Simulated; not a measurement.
**CH₄SSeSi: reading failed and doubtful runs**

3 inputs were typed for CH₄SSeSi. Each is run as it stands; the log then has to tell whether the result can be used.

Computed with an electronic-structure code, Gaussian basis. Level: the settings change from run to run.

### 1 The relaxed structure

The structure was relaxed beforehand with PBE0-D4 in a triple-zeta def2 set.

SMILES `[SiH3]C(S)=[Se]`, 8 atoms, charge 0, spin multiplicity 1.

Atoms are counted from 1 here; the program's logs count them from 0.

Bond lengths: Si1–C2 1.883 Å, Si1–H5 1.481 Å, Si1–H6 1.491 Å, Si1–H7 1.481 Å, C2–S3 1.711 Å, C2–Se4 1.778 Å, S3–H8 1.348 Å. Angles: C2–Si1–H5 108.7°, C2–Si1–H6 109.7°, C2–Si1–H7 108.6°, H5–Si1–H6 109.6°, H5–Si1–H7 110.9°, H6–Si1–H7 109.4°, Si1–C2–S3 121.7°, Si1–C2–Se4 116.9°, S3–C2–Se4 121.4°, C2–S3–H8 98.5°.

As a file:

```tsv
atom	x (Å)	y (Å)	z (Å)
Si1	0.2062	0.9630	-0.1213
C2	-0.1790	-0.8540	-0.4327
S3	-0.3611	-1.9680	0.8537
Se4	-0.3367	-1.3621	-2.1288
H5	-0.8649	1.7869	-0.7267
H6	0.2644	1.2202	1.3467
H7	1.5205	1.2768	-0.7281
H8	-0.1572	-1.1196	1.8813
```

### 2 Attempt 1

in.yaml

```yaml
crystal:
  periodic: [false, false, false]
  atoms:
    - {symbol: Si, position_ang: [0.206216, 0.962981, -0.121275]}
    - {symbol: C, position_ang: [-0.179020, -0.854004, -0.432710]}
    - {symbol: S, position_ang: [-0.361122, -1.968048, 0.853718]}
    - {symbol: Se, position_ang: [-0.336704, -1.362087, -2.128775]}
    - {symbol: H, position_ang: [-0.864856, 1.786868, -0.726738]}
    - {symbol: H, position_ang: [0.264426, 1.220169, 1.346716]}
    - {symbol: H, position_ang: [1.520499, 1.276847, -0.728075]}
    - {symbol: H, position_ang: [-0.157238, -1.119627, 1.881339]}
basis:
  gaussian: {orbitals: def2-TZVPP}
magnetization: {spin_polarized: true, initial_magnetization: 4}
hamiltonian: {xc: {name: HSE06}}
output: {forces: true}
```

On the command line:

```console
$ dft run in.yaml --threads 4 --pin off --events-out ev --progress --plain --max-ram 10444MiB
```

What it wrote:

```text
Functional definition: HSE06
  name "HSE06"
  cite "Heyd, Scuseria & Ernzerhof, J. Chem. Phys. 118, 8207 (2003) doi:10.1063/1.1564060"
  cite "Krukau, Vydrov, Izmaylov & Scuseria, J. Chem. Phys. 125, 224106 (2006) doi:10.1063/1.2404663"
  cite "Heyd & Scuseria, J. Chem. Phys. 120, 7274 (2004) doi:10.1063/1.1668634"
  cite "Ernzerhof & Perdew, J. Chem. Phys. 109, 3313 (1998) doi:10.1063/1.476928"
  cite "Perdew, Burke & Ernzerhof, Phys. Rev. Lett. 77, 3865 (1996) doi:10.1103/PhysRevLett.77.3865"
  parent pbe
  parameter a = 0.25
  parameter omega = 0.11/bohr
  # The whole range is PBE's own exchange, as in plane waves. The composition of these papers is wPBEh.
  exchange = pbe_x - a*pbe_x_sr(omega) + a*exact_x_sr(omega)
  correlation = pbe_c
1434 factors; their error is unknown
97 factors; integrals over basis functions are off by at most 9.5e-7 eV
mean field evaluation 1: about -85133.4909 eV, gradient 4.0e1 eV
mean field evaluation 2: about -85097.0384 eV, gradient 8.2e1 eV
mean field evaluation 4: about -85138.5283 eV, gradient 2.0e1 eV
mean field evaluation 8: about -85141.5483 eV, gradient 1.4e-1 eV
mean field evaluation 16: about -85141.9920 eV, gradient 6.6e-3 eV
mean field evaluation 32: about -85141.8552 eV, gradient 9.5e-1 eV
mean field -85141.99202100 eV, -3128.9104954568 hartree, gradient 1.3e-5 eV, S^2 6.011459; 3 other end points of the search recorded, 0 dependent functions left out
the calculation of the forces begins
reference -85141.99206443 eV, -3128.9104970529 hartree; 39, 35 occupied and 180, 184 virtual orbitals, 1434 factors
Total energy: -85141.99206443 eV, -3128.9104970529 hartree
Atom 0 at     0.206216     0.962981    -0.121275 Å, force     0.189334     0.859061    -0.155570 eV/Å
Atom 1 at    -0.179020    -0.854004    -0.432710 Å, force     0.471438     2.270311     0.832761 eV/Å
Atom 2 at    -0.361122    -1.968048     0.853718 Å, force    -0.958759    -4.714120    -0.071432 eV/Å
Atom 3 at    -0.336704    -1.362087    -2.128775 Å, force    -0.163855    -0.661694    -0.904427 eV/Å
Atom 4 at    -0.864856     1.786868    -0.726738 Å, force     0.006689     0.164201    -0.060999 eV/Å
Atom 5 at     0.264426     1.220169     1.346716 Å, force    -0.059198    -0.266401    -0.021535 eV/Å
Atom 6 at     1.520499     1.276847    -0.728075 Å, force     0.056344     0.163620    -0.057743 eV/Å
Atom 7 at    -0.157238    -1.119627     1.881339 Å, force     0.458006     2.185021     0.438945 eV/Å
Dipole moment:    -0.065133    -0.258420    -0.318365 e Å
```

Wall time 11 s (4 threads of AMD EPYC 7B13, shared host); peak memory 0.96 GiB.

What is wrong: The run converged, but a converged run isn't a right one. The spin is set far too high for this molecule. It asks for 4 unpaired electrons; the ground state has 0. Its energy belongs to an excited spin state, not the ground state. To mend it, set initial_magnetization back to that of the ground state.

### 3 Attempt 2

in.yaml

```yaml
crystal:
  periodic: [false, false, false]
  atoms:
    - {symbol: Si, position_ang: [0.206216, 0.962981, -0.121275]}
    - {symbol: C, position_ang: [-0.179020, -0.854004, -0.432710]}
    - {symbol: S, position_ang: [-0.361122, -1.968048, 0.853718]}
    - {symbol: Se, position_ang: [-0.336704, -1.362087, -2.128775]}
    - {symbol: H, position_ang: [-0.864856, 1.786868, -0.726738]}
    - {symbol: H, position_ang: [0.264426, 1.220169, 1.346716]}
    - {symbol: H, position_ang: [1.520499, 1.276847, -0.728075]}
    - {symbol: H, position_ang: [-0.157238, -1.119627, 1.881339]}
basis:
  gaussian: {orbitals: STO-3G, final_grid: {core_spheres: 1, valence_spheres: 1, degree: 5}}
magnetization: {spin_polarized: true, initial_magnetization: 2}
hamiltonian: {xc: {name: r2SCAN}}
accuracy: high
```

The command is unchanged.

What it wrote:

```text
Functional definition: r2SCAN
  name "r2SCAN"
  cite "Furness, Kaplan, Ning, Perdew & Sun, J. Phys. Chem. Lett. 11, 8208 (2020) doi:10.1021/acs.jpclett.0c02405"
  cite "Furness, Kaplan, Ning, Perdew & Sun, J. Phys. Chem. Lett. 11, 9248 (2020) doi:10.1021/acs.jpclett.0c03077"
  parent r2scan
  parameter k0 = 0.174
  parameter k1 = 0.065
  parameter a1 = 4.9479
  exchange = r2scan_x(k0 = k0, k1 = k1, a1 = a1)
  correlation = r2scan_c
798 factors; integrals over basis functions are off by at most 9.0e-9 eV
mean field evaluation 1: about -84211.4809 eV, gradient 1.3e1 eV
mean field evaluation 2: about -84211.7715 eV, gradient 1.2e1 eV
mean field evaluation 4: about -84212.9406 eV, gradient 1.1e0 eV
mean field evaluation 8: about -84169.1483 eV, gradient 2.5e0 eV
mean field evaluation 16: about -84168.4155 eV, gradient 2.6e0 eV
mean field -84169.22940256 eV, -3093.1621285911 hartree, gradient 1.9e-8 eV, S^2 2.007049; 1 other end points of the search recorded, 0 dependent functions left out
reference -84169.22940302 eV, -3093.1621286083 hartree; 38, 36 occupied and 7, 9 virtual orbitals, 798 factors
Total energy: -84169.22940302 eV, -3093.1621286083 hartree
```

Run time: 0.6 s. Hardware: 4 threads of AMD EPYC 7B13, shared host.

Diagnosis: The run converged, but a converged run isn't a right one. The integration grid is far too coarse. The minimal basis stays a large error of its own. It also asks for charge 0 and multiplicity 3, another species or state than the molecule above. Its energy carries the error of the grid. To mend it, drop final_grid and take the default grid, and set charge and spin to those of the species named.

### 4 Attempt 3

in.yaml

```yaml
crystal:
  periodic: [false, false, false]
  atoms:
    - {symbol: Si, position_ang: [0.206216, 0.962981, -0.121275]}
    - {symbol: C, position_ang: [-0.179020, -0.854004, -0.432710]}
    - {symbol: S, position_ang: [-0.361122, -1.968048, 0.853718]}
    - {symbol: Se, position_ang: [-0.336704, -1.362087, -2.128775]}
    - {symbol: H, position_ang: [-0.864856, 1.786868, -0.726738]}
    - {symbol: H, position_ang: [0.264426, 1.220169, 1.346716]}
    - {symbol: H, position_ang: [1.520499, 1.276847, -0.728075]}
    - {symbol: H, position_ang: [-0.157238, -1.119627, 1.881339]}
basis:
  gaussian: {orbitals: cc-pVDZ}
total_charge: -4
magnetization: {spin_polarized: true, initial_magnetization: 0}
hamiltonian: {xc: {name: wB97}}
output: {forces: true}
```

The command is unchanged.

What it wrote:

```text
Functional definition: wB97
  name "wB97"
  cite "Chai & Head-Gordon, J. Chem. Phys. 128, 084106 (2008) doi:10.1063/1.2834918"
  cite "Becke, J. Chem. Phys. 107, 8554 (1997) doi:10.1063/1.475007"
  parameter omega = 0.4/bohr
  parameter cx1 = 1.13116
  parameter cx2 = -2.74915
  parameter cx3 = 12.0900
  parameter cx4 = -5.71642
  parameter css1 = -2.55352
  parameter css2 = 11.8926
  parameter css3 = -26.9452
  parameter css4 = 17.0927
  parameter cos1 = 3.99051
  parameter cos2 = -17.0066
  parameter cos3 = 1.07292
  parameter cos4 = 8.88211
  # The coefficients of nought are those of the uniform gas.
  exchange = spin_sum(e_x_unif_sr(omega)*poly(b97_u_x, 1, cx1, cx2, cx3, cx4)) + exact_x_lr(omega)
  correlation = spin_sum(e_c_pw_same_spin*poly(b97_u_same, 1, css1, css2, css3, css4))
      + integral(e_c_pw_opposite_spin*poly(b97_u_opposite, 1, cos1, cos2, cos3, cos4))
1285 factors; their error is unknown
373 factors; integrals over basis functions are off by at most 2.0e-5 eV
mean field evaluation 1: about -85095.5786 eV, gradient 7.0e1 eV
mean field evaluation 2: about -85029.5611 eV, gradient 1.4e2 eV
mean field evaluation 4: about -85132.7557 eV, gradient 6.8e0 eV
mean field evaluation 8: about -85133.2486 eV, gradient 2.1e-1 eV
mean field evaluation 16: about -85133.2227 eV, gradient 3.8e-3 eV
mean field evaluation 32: about -85133.5133 eV, gradient 2.0e-5 eV
mean field evaluation 64: about -85131.7071 eV, gradient 5.9e0 eV
mean field -85133.51333695 eV, -3128.5989095649 hartree, gradient 2.6e-5 eV, S^2 0.712122; 7 other end points of the search recorded, 0 dependent functions left out
the calculation of the forces begins
reference -85133.51333005 eV, -3128.5989093116 hartree; 39, 39 occupied and 58, 58 virtual orbitals, 1285 factors
Total energy: -85133.51333005 eV, -3128.5989093116 hartree
Atom 0 at     0.206216     0.962981    -0.121275 Å, force    -0.092229    -0.370685     0.749920 eV/Å
Atom 1 at    -0.179020    -0.854004    -0.432710 Å, force     0.884231     4.310092     2.450159 eV/Å
Atom 2 at    -0.361122    -1.968048     0.853718 Å, force    -1.242161    -5.939681    -1.375688 eV/Å
Atom 3 at    -0.336704    -1.362087    -2.128775 Å, force    -0.539958    -1.899916    -5.325635 eV/Å
Atom 4 at    -0.864856     1.786868    -0.726738 Å, force    -1.832925     0.996939    -1.293510 eV/Å
Atom 5 at     0.264426     1.220169     1.346716 Å, force    -0.039942    -0.245532     1.555721 eV/Å
Atom 6 at     1.520499     1.276847    -0.728075 Å, force     2.116446     0.217178    -1.291830 eV/Å
Atom 7 at    -0.157238    -1.119627     1.881339 Å, force     0.746538     2.931603     4.530865 eV/Å
Dipole moment:    -0.452111    -1.860934    -2.032649 e Å
```

Run time: 14 s. Hardware: 4 threads of AMD EPYC 7B13, shared host; peak memory 0.45 GiB.

**Diagnosis.** The run converged, but a converged run isn't a right one. The charge is far from anything that the molecule holds. It asks for charge -4; the species has 0. Its energy belongs to another ion. To mend it, type the charge that the molecule really has.

### 5 How the tries ended

```tsv
attempt	level	ended	cause	time
1	HSE06/def2-TZVPP	converged	the spin is set far too high for this molecule	11 s
2	r2SCAN/STO-3G	converged	the integration grid is far too coarse	0.6 s
3	wB97/cc-pVDZ	converged	the charge is far from anything that the molecule holds	14 s
```

In words: 3 converged. The dangerous case is the input that converges on a wrong geometry, charge, spin, basis or grid: often only a look at the input shows it.

A small anion of this charge may not be bound in the gas phase; the finite basis can hold electrons that would leave.
